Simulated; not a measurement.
**Ionising polonium step by step, Po²¹⁺ to Po⁴¹⁺**

How much does each further electron of polonium cost? Each ion is computed in its NIST ground configuration. Each value is a difference of total energies (Δ-SCF).

Program: a radial shooting solver on a logarithmic mesh, Libxc functionals. Level of theory: scalar-relativistic Kohn-Sham, LDA (Slater exchange, VWN5 correlation), spin-polarised, spherical densities, finite nucleus; open shells are filled with parallel spins first. These are calculated values, not measurements, unless marked.

## (1) What is computed

* element: polonium (Z = 84)
* charges: 21 to 41
* first configuration: [Kr] 4d10 4f14 5s2 5p1
* last configuration: [Kr] 4d7

The outer shells:

Po²¹⁺
```
[Kr] core
4d [↑↓][↑↓][↑↓][↑↓][↑↓]
4f [↑↓][↑↓][↑↓][↑↓][↑↓][↑↓][↑↓]
5s [↑↓]
5p [↑ ][  ][  ]
```

Po⁴¹⁺
```
[Kr] core
4d [↑↓][↑↓][↑ ][↑ ][↑ ]
```

## (2) Po²¹⁺, [Kr] 4d10 4f14 5s2 5p1

Settings of this run:

```text
Z 84
configuration [Kr] 4d10 4f14 5s2 5p1 6s0 5d0
relativity scalar-relativistic
functional lda,vwn5
spin polarised
nucleus finite rms 5.5628 fm
c 137.035999084
```

## (3) Po²²⁺, [Kr] 4d10 4f14 5s2

Settings of this run:

```text
Z 84
configuration [Kr] 4d10 4f14 5s2
relativity scalar-relativistic
functional lda,vwn5
spin polarised
nucleus finite rms 5.5628 fm
c 137.035999084
```

## (4) Po²³⁺, [Kr] 4d10 4f14 5s1

Settings of this run:

```text
Z 84
configuration [Kr] 4d10 4f14 5s1
relativity scalar-relativistic
functional lda,vwn5
spin polarised
nucleus finite rms 5.5628 fm
c 137.035999084
```

## (5) Po²⁴⁺, [Kr] 4d10 4f14

Settings of this run:

```text
Z 84
configuration [Kr] 4d10 4f14
relativity scalar-relativistic
functional lda,vwn5
spin polarised
nucleus finite rms 5.5628 fm
c 137.035999084
```

## (6) Po²⁵⁺, [Kr] 4d10 4f13

Changes since step 5:

```diff
@@ -1,3 +1,3 @@
 Z 84
-configuration [Kr] 4d10 4f14
+configuration [Kr] 4d10 4f13
 relativity scalar-relativistic
```

## (7) Po²⁶⁺, [Kr] 4d10 4f12

Changes since step 6:

```diff
@@ -1,3 +1,3 @@
 Z 84
-configuration [Kr] 4d10 4f13
+configuration [Kr] 4d10 4f12
 relativity scalar-relativistic
```

## (8) Po²⁷⁺, [Kr] 4d10 4f11

Changes since step 7:

```diff
@@ -1,3 +1,3 @@
 Z 84
-configuration [Kr] 4d10 4f12
+configuration [Kr] 4d10 4f11
 relativity scalar-relativistic
```

## (9) Po²⁸⁺, [Kr] 4d10 4f10

Changes since step 8:

```diff
@@ -1,3 +1,3 @@
 Z 84
-configuration [Kr] 4d10 4f11
+configuration [Kr] 4d10 4f10
 relativity scalar-relativistic
```

## (10) Po²⁹⁺, [Kr] 4d10 4f9

Changes since step 9:

```diff
@@ -1,3 +1,3 @@
 Z 84
-configuration [Kr] 4d10 4f10
+configuration [Kr] 4d10 4f9
 relativity scalar-relativistic
```

## (11) Po³⁰⁺, [Kr] 4d10 4f8

Changes since step 10:

```diff
@@ -1,3 +1,3 @@
 Z 84
-configuration [Kr] 4d10 4f9
+configuration [Kr] 4d10 4f8
 relativity scalar-relativistic
```

## (12) Po³¹⁺, [Kr] 4d10 4f7

Changes since step 11:

```diff
@@ -1,3 +1,3 @@
 Z 84
-configuration [Kr] 4d10 4f8
+configuration [Kr] 4d10 4f7
 relativity scalar-relativistic
```

## (13) Po³²⁺, [Kr] 4d10 4f6

Changes since step 12:

```diff
@@ -1,3 +1,3 @@
 Z 84
-configuration [Kr] 4d10 4f7
+configuration [Kr] 4d10 4f6
 relativity scalar-relativistic
```

## (14) Po³³⁺, [Kr] 4d10 4f5

Changes since step 13:

```diff
@@ -1,3 +1,3 @@
 Z 84
-configuration [Kr] 4d10 4f6
+configuration [Kr] 4d10 4f5
 relativity scalar-relativistic
```

## (15) Po³⁴⁺, [Kr] 4d10 4f4

Changes since step 14:

```diff
@@ -1,3 +1,3 @@
 Z 84
-configuration [Kr] 4d10 4f5
+configuration [Kr] 4d10 4f4 5s0 5p0
 relativity scalar-relativistic
```

## (16) Po³⁵⁺, [Kr] 4d10 4f3

Settings of this run:

```text
Z 84
configuration [Kr] 4d10 4f3
relativity scalar-relativistic
functional lda,vwn5
spin polarised
nucleus finite rms 5.5628 fm
c 137.035999084
```

## (17) Po³⁶⁺, [Kr] 4d10 4f2

Changes since step 16:

```diff
@@ -1,3 +1,3 @@
 Z 84
-configuration [Kr] 4d10 4f3
+configuration [Kr] 4d10 4f2
 relativity scalar-relativistic
```

## (18) Po³⁷⁺, [Kr] 4d10 4f1

Changes since step 17:

```diff
@@ -1,3 +1,3 @@
 Z 84
-configuration [Kr] 4d10 4f2
+configuration [Kr] 4d10 4f1
 relativity scalar-relativistic
```

## (19) Po³⁸⁺, [Kr] 4d10

Changes since step 18:

```diff
@@ -1,3 +1,3 @@
 Z 84
-configuration [Kr] 4d10 4f1
+configuration [Kr] 4d10 5s0 5p0
 relativity scalar-relativistic
```

## (20) Po³⁹⁺, [Kr] 4d9

Settings of this run:

```text
Z 84
configuration [Kr] 4d9 5s0 5p0
relativity scalar-relativistic
functional lda,vwn5
spin polarised
nucleus finite rms 5.5628 fm
c 137.035999084
```

## (21) Po⁴⁰⁺, [Kr] 4d8

Settings of this run:

```text
Z 84
configuration [Kr] 4d8 5s0 5p0
relativity scalar-relativistic
functional lda,vwn5
spin polarised
nucleus finite rms 5.5628 fm
c 137.035999084
```

## (22) Po⁴¹⁺, [Kr] 4d7

Changes since step 21:

```diff
@@ -1,3 +1,3 @@
 Z 84
-configuration [Kr] 4d8 5s0 5p0
+configuration [Kr] 4d7
 relativity scalar-relativistic
```

What does the calculation give? Wanted: for each run, species; configuration; Δ-SCF; −ε(HOMO); NIST; error.

As calculated:

```csv
species,configuration,Δ-SCF (eV),−ε(HOMO) (eV),NIST (eV),error (%)
Po²¹⁺,[Kr] 4d10 4f14 5s2 5p1,552.14,538.97,590 (theory),-6.4
Po²²⁺,[Kr] 4d10 4f14 5s2,659.91,645.66,670 (theory),-1.5
Po²³⁺,[Kr] 4d10 4f14 5s1,691.88,677.52,700 (theory),-1.2
Po²⁴⁺,[Kr] 4d10 4f14,786.42,761.37,740 (theory),+6.3
Po²⁵⁺,[Kr] 4d10 4f13,837.57,811.98,800 (theory),+4.7
Po²⁶⁺,[Kr] 4d10 4f12,889.82,863.70,870 (theory),+2.3
Po²⁷⁺,[Kr] 4d10 4f11,943.14,916.51,930 (theory),+1.4
Po²⁸⁺,[Kr] 4d10 4f10,997.52,970.39,990 (theory),+0.8
Po²⁹⁺,[Kr] 4d10 4f9,1052.9,1025.3,1060 (theory),-0.7
Po³⁰⁺,[Kr] 4d10 4f8,1109.3,1081.2,1120 (theory),-1.0
Po³¹⁺,[Kr] 4d10 4f7,1180.4,1151.4,1180 (theory),+0.0
Po³²⁺,[Kr] 4d10 4f6,1239.7,1210.2,1250 (theory),-0.8
Po³³⁺,[Kr] 4d10 4f5,1300.0,1270.0,1320 (theory),-1.5
Po³⁴⁺,[Kr] 4d10 4f4,1361.3,1330.8,1380 (theory),-1.4
Po³⁵⁺,[Kr] 4d10 4f3,1423.6,1392.7,1440 (theory),-1.1
Po³⁶⁺,[Kr] 4d10 4f2,1486.8,1455.4,1510 (theory),-1.5
Po³⁷⁺,[Kr] 4d10 4f1,1550.9,1519.1,1570 (theory),-1.2
Po³⁸⁺,[Kr] 4d10,1879.3,1850.2,1865 (theory),+0.8
Po³⁹⁺,[Kr] 4d9,1940.4,1911.1,1923 (theory),+0.9
Po⁴⁰⁺,[Kr] 4d8,2001.9,1972.4,1986 (theory),+0.8
```

In words: Reference values: NIST Atomic Spectra Database (exp. measured, semi-emp. semi-empirical, theory a theoretical value adopted there). The steepest step, after dividing by the final charge, comes at Po³⁸⁺ in [Kr] 4d10, where the value goes from 1550.9 to 1879.3 eV. There the highest level belongs to another shell. Minus the highest eigenvalue gives 97 to 99 % of the Δ-SCF value along the ladder. Open shells are spherical and high-spin; term and fine-structure splittings are not resolved. Spin-orbit splitting is averaged out at the scalar-relativistic level.

Run times: 21 timed runs behind this took 0.16 to 0.24 s of wall time each (median 0.19 s), on one thread (processor not recorded).
